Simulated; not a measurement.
# HfO2: Re on a Hf site

What does Re on a Hf site do to the electrons of HfO2 (Pca2_1 host)? The defect is relaxed in a supercell and its densities are compared with the perfect crystal's.

Program: an electronic-structure code. Level of theory: DFT PBE, scalar-relativistic, plane waves, PAW. These are calculated values, not measurements.

## Step 1: The system as given

The structure is orthorhombic, space group Pca2_1 (No. 29). The conventional cell has a = 5.219 Å, b = 5.005 Å, c = 5.033 Å, α = 90.00°, β = 90.00°, γ = 90.00°. Hf (site symmetry 1) is surrounded by 7 O at 2.02 to 2.23 Å. O (site symmetry 1) is surrounded by 3 Hf at 2.02 to 2.13 Å. O (site symmetry 1) has 4 Hf at 2.11 to 2.23 Å in its first shell of neighbours.

As a file:

```cif
data_structure
_symmetry_space_group_name_H-M 'P 1'
_symmetry_Int_Tables_number 1
_cell_length_a 8.8101
_cell_length_b 8.8101
_cell_length_c 8.8101
_cell_angle_alpha 107.339
_cell_angle_beta 110.769
_cell_angle_gamma 110.327
_cell_volume 525.86
loop_
_atom_site_label
_atom_site_type_symbol
_atom_site_fract_x
_atom_site_fract_y
_atom_site_fract_z
_atom_site_occupancy
Hf1 Hf 0.25446 0.13722 0.15024 1
Hf2 Hf 0.75446 0.63722 0.15024 1
Hf3 Hf 0.75446 0.13722 0.65024 1
Hf4 Hf 0.25446 0.63722 0.65024 1
Hf5 Hf 0.00446 0.10422 0.36724 1
Hf6 Hf 0.50446 0.60422 0.36724 1
Hf7 Hf 0.50446 0.10422 0.86724 1
Hf8 Hf 0.00446 0.60422 0.86724 1
Hf9 Hf 0.98698 0.38722 0.13276 1
Hf10 Hf 0.48698 0.88722 0.13276 1
Hf11 Hf 0.48698 0.38722 0.63276 1
Hf12 Hf 0.98698 0.88722 0.63276 1
Hf13 Hf 0.73698 0.35422 0.34976 1
Hf14 Hf 0.23698 0.85422 0.34976 1
Hf15 Hf 0.23698 0.35422 0.84976 1
Hf16 Hf 0.73698 0.85422 0.84976 1
O1 O 0.22531 0.37357 0.21961 1
O2 O 0.72531 0.87357 0.21961 1
O3 O 0.72531 0.37357 0.71961 1
O4 O 0.22531 0.87357 0.71961 1
O5 O 0.97531 0.00570 0.10174 1
O6 O 0.47531 0.50570 0.10174 1
O7 O 0.47531 0.00570 0.60174 1
O8 O 0.97531 0.50570 0.60174 1
O9 O 0.47620 0.11312 0.09703 1
O10 O 0.97620 0.61312 0.09703 1
O11 O 0.97620 0.11312 0.59703 1
O12 O 0.47620 0.61312 0.59703 1
O13 O 0.72620 0.37917 0.11308 1
O14 O 0.22620 0.87917 0.11308 1
O15 O 0.22620 0.37917 0.61308 1
O16 O 0.72620 0.87917 0.61308 1
O17 O 0.26609 0.12917 0.40297 1
O18 O 0.76609 0.62917 0.40297 1
O19 O 0.76609 0.12917 0.90297 1
O20 O 0.26609 0.62917 0.90297 1
O21 O 0.51609 0.36312 0.38692 1
O22 O 0.01609 0.86312 0.38692 1
O23 O 0.01609 0.36312 0.88692 1
O24 O 0.51609 0.86312 0.88692 1
O25 O 0.65396 0.12357 0.39826 1
O26 O 0.15396 0.62357 0.39826 1
O27 O 0.15396 0.12357 0.89826 1
O28 O 0.65396 0.62357 0.89826 1
O29 O 0.90396 0.25570 0.28039 1
O30 O 0.40396 0.75570 0.28039 1
O31 O 0.40396 0.25570 0.78039 1
O32 O 0.90396 0.75570 0.78039 1
```

The runs take a perfect supercell of 48 atoms; the defect goes to fractional position (0.255, 0.137, 0.150).

## Step 2: The perfect supercell

Contents of input.yaml:

```yaml
crystal:
  lattice:
    - [-5.219463, 5.004764, 5.032685]
    - [5.219463, -5.004764, 5.032685]
    - [5.219463, 5.004764, -5.032685]
  atoms:
    - { symbol: Hf, position: [0.25446, 0.137223, 0.150243] }
    - { symbol: Hf, position: [0.75446, 0.637223, 0.150243] }
    - { symbol: Hf, position: [0.75446, 0.137223, 0.650243] }
    - { symbol: Hf, position: [0.25446, 0.637223, 0.650243] }
    - { symbol: Hf, position: [0.00446, 0.104217, 0.367237] }
    - { symbol: Hf, position: [0.50446, 0.604217, 0.367237] }
    - { symbol: Hf, position: [0.50446, 0.104217, 0.867237] }
    - { symbol: Hf, position: [0.00446, 0.604217, 0.867237] }
    - { symbol: Hf, position: [0.986981, 0.387223, 0.132763] }
    - { symbol: Hf, position: [0.486981, 0.887223, 0.132763] }
    - { symbol: Hf, position: [0.486981, 0.387223, 0.632763] }
    - { symbol: Hf, position: [0.986981, 0.887223, 0.632763] }
    - { symbol: Hf, position: [0.736981, 0.354217, 0.349757] }
    - { symbol: Hf, position: [0.236981, 0.854217, 0.349757] }
    - { symbol: Hf, position: [0.236981, 0.354217, 0.849757] }
    - { symbol: Hf, position: [0.736981, 0.854217, 0.849757] }
    - { symbol: O, position: [0.225311, 0.37357, 0.219614] }
    - { symbol: O, position: [0.725311, 0.87357, 0.219614] }
    - { symbol: O, position: [0.725311, 0.37357, 0.719614] }
    - { symbol: O, position: [0.225311, 0.87357, 0.719614] }
    - { symbol: O, position: [0.975311, 0.005697, 0.101741] }
    - { symbol: O, position: [0.475311, 0.505697, 0.101741] }
    - { symbol: O, position: [0.475311, 0.005697, 0.601741] }
    - { symbol: O, position: [0.975311, 0.505697, 0.601741] }
    - { symbol: O, position: [0.476205, 0.11312, 0.097033] }
    - { symbol: O, position: [0.976205, 0.61312, 0.097033] }
    - { symbol: O, position: [0.976205, 0.11312, 0.597033] }
    - { symbol: O, position: [0.476205, 0.61312, 0.597033] }
    - { symbol: O, position: [0.726205, 0.379172, 0.113084] }
    - { symbol: O, position: [0.226205, 0.879172, 0.113084] }
    - { symbol: O, position: [0.226205, 0.379172, 0.613084] }
    - { symbol: O, position: [0.726205, 0.879172, 0.613084] }
    - { symbol: O, position: [0.266088, 0.129172, 0.402967] }
    - { symbol: O, position: [0.766088, 0.629172, 0.402967] }
    - { symbol: O, position: [0.766088, 0.129172, 0.902967] }
    - { symbol: O, position: [0.266088, 0.629172, 0.902967] }
    - { symbol: O, position: [0.516088, 0.36312, 0.386916] }
    - { symbol: O, position: [0.016088, 0.86312, 0.386916] }
    - { symbol: O, position: [0.016088, 0.36312, 0.886916] }
    - { symbol: O, position: [0.516088, 0.86312, 0.886916] }
    - { symbol: O, position: [0.653956, 0.12357, 0.398259] }
    - { symbol: O, position: [0.153956, 0.62357, 0.398259] }
    - { symbol: O, position: [0.153956, 0.12357, 0.898259] }
    - { symbol: O, position: [0.653956, 0.62357, 0.898259] }
    - { symbol: O, position: [0.903956, 0.255697, 0.280386] }
    - { symbol: O, position: [0.403956, 0.755697, 0.280386] }
    - { symbol: O, position: [0.403956, 0.255697, 0.780386] }
    - { symbol: O, position: [0.903956, 0.755697, 0.780386] }
basis:
  ecutwfc: 420
  fft_grid_basis: typed
kpoints:
  mp_grid: { grid: [2, 2, 2] }
hamiltonian:
  xc: pbe
  pseudopotentials: { kind: paw }
scf:
  occupations: { method: gaussian, width: 0.05 }
output:
  forces: true
  stress: false
  eigenvalues: true
  bader: false
  write_density: true
  volumetric_format: npy
```

Started as:

```sh
$ dft run input.yaml --threads 4 --pin off --max-ram 10240MiB --backend cpu --events-out ev --progress --plain --runs-dir out
```

The program printed, cut to the lines that bear on the results:

```text
Warning: the atoms were moved onto the symmetric positions of the space group found under crystal.symmetry.tolerance 1.0e-5 (fractional; no operation is sought that the atoms, as they stand in a round, miss by more than twice it, and no atom is moved by as much as it), and the run uses [...]
Warning: RAYON_NUM_THREADS=4 ignored (pool sized by the plan → 4); use --threads N
[...]
Pseudopotentials: kind: paw
Pseudopotential: Hf, paw, valence charge 26, recommended cutoff 420 eV (normal), Hf.paw
Pseudopotential: O, paw, valence charge 6, recommended cutoff 420 eV (normal), O.paw
Functional definition: PBE
[...]
Crystal: 48 atoms, lattice volume = 525.859 Å³
Basis set: ecut = 420 eV, 10293 PW (Γ), exchange–correlation on 120×120×120 points (8 copies of the dense FFT grid, shifted against one another)
[...]
SCF iter   8: F=-269784.980348 eV  HF=-269784.980348 eV  |F-HF|=1.02e-8  |Δ(HF+E_count)|=   1.10e-7  Δρ=3.67e-6  dr2=6.05e-8  ethr=1.64e-11  ⟨swp⟩=10.0  Hψ=8116  notcnv=0
[...]
SCF converged after 8 iterations
Free energy (F): -269784.980348 eV
[...]
E sigma→0 (E₀):  -269784.980348 eV
Fermi energy:    17.492845 eV
[...]
--- Forces (eV/Å), atoms counted from 1 ---
  atom   1  Hf    -0.05227601     0.02670323     0.08950217
  atom   2  Hf    -0.05227601     0.02670323     0.08950217
  atom   3  Hf    -0.05227601     0.02670323     0.08950217
  atom   4  Hf    -0.05227601     0.02670323     0.08950217
  atom   5  Hf     0.05227601     0.02670323     0.08950217
  atom   6  Hf     0.05227601     0.02670323     0.08950217
  atom   7  Hf     0.05227601     0.02670323     0.08950217
  atom   8  Hf     0.05227601     0.02670323     0.08950217
[...]
--- Band table (eV; the first three rows and the last of 5) ---
[...]
```


## Step 3: Relaxing the defect cell

Atoms within 3.2 Å of the site are nudged at random by about 0.03 Å, and the nearest get small starting moments, so that symmetry and spin can break.

input.yaml: that of step 2 with these lines changed.

```diff
@@ -6,3 +6,3 @@
   atoms:
-    - { symbol: Hf, position: [0.25446, 0.137223, 0.150243] }
+    - { symbol: Re, position: [0.2586310042, 0.1473534856, 0.1580449579], spin: 0.5 }
     - { symbol: Hf, position: [0.75446, 0.637223, 0.150243] }
@@ -22,3 +22,3 @@
     - { symbol: Hf, position: [0.736981, 0.854217, 0.849757] }
-    - { symbol: O, position: [0.225311, 0.37357, 0.219614] }
+    - { symbol: O, position: [0.2235940752, 0.3687551997, 0.2166638525], spin: 0.5 }
     - { symbol: O, position: [0.725311, 0.87357, 0.219614] }
@@ -26,3 +26,3 @@
     - { symbol: O, position: [0.225311, 0.87357, 0.719614] }
-    - { symbol: O, position: [0.975311, 0.005697, 0.101741] }
+    - { symbol: O, position: [0.9781631834, 0.0051979399, 0.1038414391], spin: 0.5 }
     - { symbol: O, position: [0.475311, 0.505697, 0.101741] }
@@ -30,3 +30,3 @@
     - { symbol: O, position: [0.975311, 0.505697, 0.601741] }
-    - { symbol: O, position: [0.476205, 0.11312, 0.097033] }
+    - { symbol: O, position: [0.4781517628, 0.1162824173, 0.0986814304] }
     - { symbol: O, position: [0.976205, 0.61312, 0.097033] }
@@ -35,6 +35,6 @@
     - { symbol: O, position: [0.726205, 0.379172, 0.113084] }
-    - { symbol: O, position: [0.226205, 0.879172, 0.113084] }
+    - { symbol: O, position: [0.2337149473, 0.878738159, 0.1201468141], spin: 0.5 }
     - { symbol: O, position: [0.226205, 0.379172, 0.613084] }
     - { symbol: O, position: [0.726205, 0.879172, 0.613084] }
-    - { symbol: O, position: [0.266088, 0.129172, 0.402967] }
+    - { symbol: O, position: [0.265067725, 0.1205684125, 0.4022047807], spin: 0.5 }
     - { symbol: O, position: [0.766088, 0.629172, 0.402967] }
@@ -42,3 +42,3 @@
     - { symbol: O, position: [0.266088, 0.629172, 0.902967] }
-    - { symbol: O, position: [0.516088, 0.36312, 0.386916] }
+    - { symbol: O, position: [0.5219004823, 0.364864076, 0.3930942336], spin: 0.5 }
     - { symbol: O, position: [0.016088, 0.86312, 0.386916] }
@@ -48,3 +48,3 @@
     - { symbol: O, position: [0.153956, 0.62357, 0.398259] }
-    - { symbol: O, position: [0.153956, 0.12357, 0.898259] }
+    - { symbol: O, position: [0.1501698214, 0.1270216581, 0.8988206835], spin: 0.5 }
     - { symbol: O, position: [0.653956, 0.62357, 0.898259] }
@@ -54,2 +54,4 @@
     - { symbol: O, position: [0.903956, 0.755697, 0.780386] }
+magnetization:
+  spin_polarized: true
 basis:
@@ -67,5 +69,10 @@
   stress: false
-  eigenvalues: true
+  eigenvalues: false
   bader: false
-  write_density: true
+  write_density: false
   volumetric_format: npy
+  populations: true
+relax:
+  adjacent_minimum: "off"
+  max_steps: 30
+  f_tol: 0.05
```

Started as:

```sh
$ dft run input.yaml --threads 4 --pin off --max-ram 10240MiB --backend cpu --events-out ev --progress --plain --runs-dir out
```

The program printed:

```text
settings of this run that can trade accuracy for cost: output.eigenvalues: false. Do not mix this run's numbers with those of runs without the same settings; the input reference describes each key
Warning: RAYON_NUM_THREADS=4 ignored (pool sized by the plan → 4); use --threads N
Engine: dft, aarch64-unknown-linux-gnu
[... 1 set-up line as earlier in the session ...]
Pseudopotential: Re, paw, valence charge 15, recommended cutoff 420 eV (normal), Re.paw
[... 3 set-up lines as earlier in the session ...]
  parameter kappa = 0.804
  parameter beta = 0.06672455060314922
  exchange = pbe_x(kappa = kappa, mu = beta*pi^2/3)
  correlation = pbe_c(beta = beta)
Crystal: 48 atoms, lattice volume = 525.859 Å³
Basis set: ecut = 420 eV, 10293 PW (Γ), exchange–correlation on 120×120×120 points (8 copies of the dense FFT grid, shifted against one another)
Bands: 361, of which v1, the nominal top of the filled ones, is band 299 counted from 1 (298 counted from 0)
Symmetry: 1 space group operations
Space group: P1 (ITA 1), of the structure as read, at distance tolerance 8.1e-5 Å
Magnetic group: BNS 1.1 (UNI 1), of the structure as read, at distance tolerance 8.1e-5 Å
k-points: 8
Non-local potential: Re, projectors of the file, l = 0: 3, l = 1: 2, l = 2: 2, l = 3: 1
Non-local potential: Hf, projectors of the file, l = 0: 3, l = 1: 2, l = 2: 2, l = 3: 3
Non-local potential: O, projectors of the file, l = 0: 2, l = 1: 2, l = 2: 1
PAW form: soft (Blöchl's): semilocal exchange-correlation on the pseudo side does not see the compensation charge
PAW one-centre angular grid: Re, 590 points (default); XC on 64 Gauss nodes
PAW one-centre angular grid: Hf, 590 points (default); XC on 64 Gauss nodes
PAW one-centre angular grid: O, 110 points (default); XC on 64 Gauss nodes
Initial density: superposition of atomic densities (chi_scale 0.1, normalization cell, long waves kept (reshape's long-wave potential 0.24 eV rms))
Starting moments: Σ|m| = 3.5 μB on 7 of 48 sites
Initial wavefunctions: pseudopotential atomic-orbital guess
Functional: x = pbe(κ = 0.804, μ = 0.2195149727645171), c = pbe(β = 0.06672455060314922)
SCF iter   1: F=—  HF=-264931.793320 eV  |F-HF|=—  |Δ(HF+E_count)|=         —  Δρ=5.66e-2 (↑5.66e-2 ↓4.71e-2)  dr2=9.20e1  dr2_m=7.33e-1  M=1.262 μB ∫|m|=1.627 μB  β_m=0.30  ethr=3.10e-3  ⟨swp⟩=5.0  Hψ=17334  notcnv=0  defer=278
Mixer restart at iter 1: flushing history
preconditioner: auto → Kerker (q_TF=auto, 2.787 Å⁻¹)  [metal: Δε(μ)=0.023 eV  Ē_g=18.730 eV  σ=0.050 eV  W_gap=0.25  n_scr=192 (ndim 8)  ℏωp=38.3 eV  f_vac=0.000  D(μ)=15.20/eV (n_scr^D=102)]
spin=Collinear: Kerker preconditioning applied to the charge; magnetization (m = ρ↑ − ρ↓) channel mixes plain (no charge-response kernel on spin).
SCF iter   2: F=—  HF=-264922.603299 eV  |F-HF|=—  |Δ(HF+E_count)|=    9.19e0  Δρ=3.64e-2 (↑3.64e-2 ↓3.21e-2)  dr2=4.35e1  dr2_m=4.72e-1  M=1.084 μB ∫|m|=1.466 μB  β_m=0.53  ethr=3.10e-3  ⟨swp⟩=3.0  Hψ=11098  notcnv=0  defer=829
SCF iter   3: F=—  HF=-264921.625426 eV  |F-HF|=—  |Δ(HF+E_count)|=   9.78e-1  Δρ=1.51e-2 (↑1.36e-2 ↓1.51e-2)  dr2=6.29e0  dr2_m=5.76e-2  M=1.000 μB ∫|m|=1.173 μB  β_m=0.57  ethr=3.10e-3  ⟨swp⟩=3.3  Hψ=9436  notcnv=0  defer=848
SCF iter   4: F=—  HF=-264922.919199 eV  |F-HF|=—  |Δ(HF+E_count)|=    1.29e0  Δρ=6.63e-3 (↑6.32e-3 ↓6.63e-3)  dr2=1.16e0  dr2_m=1.27e-2  M=1.000 μB ∫|m|=1.063 μB  β_m=0.63  ethr=1.05e-3  ⟨swp⟩=2.4  Hψ=11482  notcnv=0  defer=893
SCF iter   5: F=—  HF=-264923.030258 eV  |F-HF|=—  |Δ(HF+E_count)|=   1.11e-1  Δρ=3.94e-3 (↑3.18e-3 ↓3.94e-3)  dr2=3.34e-1  dr2_m=8.45e-3  M=1.000 μB ∫|m|=1.057 μB  β_m=0.82  ethr=1.95e-4  ⟨swp⟩=2.3  Hψ=10881  notcnv=0  defer=892
SCF iter   6: F=—  HF=-264923.106381 eV  |F-HF|=—  |Δ(HF+E_count)|=   7.61e-2  Δρ=3.06e-3 (↑1.60e-3 ↓3.06e-3)  dr2=9.82e-2  dr2_m=8.79e-3  M=1.000 μB ∫|m|=1.069 μB  β_m=0.85  ethr=5.60e-5  ⟨swp⟩=2.1  Hψ=10661  notcnv=0  defer=892
[... 124 lines left out ...]
    - { symbol: O, position: [0.7238441789616695, 0.3728685734018939, 0.7193660343700574] }
    - { symbol: O, position: [0.22545177812796147, 0.8712776141339635, 0.7217544639536448] }
    - { symbol: O, position: [0.989742854901502, 0.015347662821182939, 0.10411949906728979] }
    - { symbol: O, position: [0.47999212336518365, 0.509629894757933, 0.10257605612636969] }
    - { symbol: O, position: [0.4750914989556394, 0.002163780180696989, 0.603054646989298] }
    - { symbol: O, position: [0.9753105822855408, 0.5033965915839366, 0.6010386027263357] }
    - { symbol: O, position: [0.4687691632847886, 0.11683201986319997, 0.0981720664546874] }
    - { symbol: O, position: [0.9757073394633017, 0.6132735804585547, 0.09701512373366375] }
    - { symbol: O, position: [0.9769144913931234, 0.1129703660468617, 0.6002646135345697] }
    - { symbol: O, position: [0.4760092429605216, 0.6150856885241194, 0.5983401896627562] }
    - { symbol: O, position: [0.724987597334412, 0.3775381997489483, 0.11119589168140812] }
    - { symbol: O, position: [0.22044968690367978, 0.8783556651874271, 0.10616281285521245] }
    - { symbol: O, position: [0.22454630184694221, 0.3770151365536817, 0.611843505428117] }
    - { symbol: O, position: [0.7240715712690973, 0.8778991369235274, 0.6114913228534289] }
    - { symbol: O, position: [0.2702435420468308, 0.12448258695754336, 0.40365358461680845] }
    - { symbol: O, position: [0.7667728197566688, 0.6268406659674256, 0.40461997109477266] }
    - { symbol: O, position: [0.7666996936433964, 0.12751859469393378, 0.9038046862204696] }
    - { symbol: O, position: [0.26728031642004324, 0.6278298347067112, 0.9041553491231796] }
    - { symbol: O, position: [0.5095505544492205, 0.3594648475311638, 0.3835078435966304] }
    - { symbol: O, position: [0.01828437410957348, 0.8642882005246841, 0.39093017942230013] }
    - { symbol: O, position: [0.014754629899590532, 0.36329373836299256, 0.8873500061082404] }
    - { symbol: O, position: [0.5178535975947819, 0.865735075495731, 0.8913942794556895] }
    - { symbol: O, position: [0.6542566454837064, 0.1238488503120079, 0.3982570933470717] }
    - { symbol: O, position: [0.15398909840295028, 0.621674661152158, 0.39721674536645957] }
    - { symbol: O, position: [0.15812170216241067, 0.12296499943453659, 0.9042735835602677] }
    - { symbol: O, position: [0.6554619365775132, 0.6261172816602988, 0.8997244956480155] }
    - { symbol: O, position: [0.9017892604164822, 0.2522402170795796, 0.27764162571580614] }
    - { symbol: O, position: [0.4029678919727207, 0.7556982109033654, 0.2775662077896923] }
    - { symbol: O, position: [0.40250649057715226, 0.25450864373425447, 0.7779554591541376] }
    - { symbol: O, position: [0.8965435270913855, 0.7502356210196366, 0.7758861593410614] }
--- Löwdin populations: 48 sites ---
  site symbol       q [e]    m [muB]
     0     Re     13.5467     0.8179
     1     Hf     24.5862     0.0008
     2     Hf     24.5831     0.0006
     3     Hf     24.5822     0.0003
     4     Hf     24.5881     0.0051
     5     Hf     24.5873     0.0006
     6     Hf     24.5810     0.0004
     7     Hf     24.5897     0.0012
     8     Hf     24.5867     0.0099
     9     Hf     24.5789     0.0021
    10     Hf     24.5834     0.0029
    11     Hf     24.5900     0.0088
    12     Hf     24.5803    -0.0003
    13     Hf     24.5891     0.0017
    14     Hf     24.5827     0.0021
    15     Hf     24.5765     0.0076
    16      O      6.6611     0.0196
    17      O      6.6713     0.0008
    18      O      6.6641     0.0003
    19      O      6.6556     0.0001
    20      O      6.6567     0.0305
    21      O      6.6558     0.0026
    22      O      6.6666     0.0004
    23      O      6.6667     0.0000
    24      O      6.6536     0.0069
    25      O      6.6625     0.0010
    26      O      6.6611    -0.0002
    27      O      6.6628     0.0009
    28      O      6.6632     0.0002
    29      O      6.6617     0.0127
    30      O      6.6656     0.0002
    31      O      6.6593     0.0000
    32      O      6.6563     0.0023
    33      O      6.6658     0.0019
    34      O      6.6618    -0.0000
    35      O      6.6643     0.0009
    36      O      6.6392     0.0199
    37      O      6.6652     0.0010
    38      O      6.6586     0.0002
    39      O      6.6618    -0.0001
    40      O      6.6582     0.0002
    41      O      6.6685     0.0005
    42      O      6.6660     0.0162
    43      O      6.6644     0.0013
    44      O      6.6671     0.0020
    45      O      6.6648     0.0010
    46      O      6.6621     0.0004
    47      O      6.6582     0.0005
  spilling = 0.002543 (of n_electrons = 597.000000)
settings of this run that can trade accuracy for cost: output.eigenvalues: false. Do not mix this run's numbers with those of runs without the same settings; the input reference describes each key
```


```
step  energy from step 1 (eV)  largest force component (eV/Å)
   1                    0.000                           1.824
   2                   -0.400                           0.456
   3                   -0.468                           0.201
   4                   -0.468                           0.357
   5                   -0.494                           0.059
   6                   -0.495                           0.024
```

(Continued in part 2 of 4.)

Timing: 5 timed runs behind this (inputs of 48 atoms) took 21 s to 11 min of wall time each (median 4.5 min), on 4 threads of Arm Neoverse V2. The machines were shared with other jobs. The program was a development build.
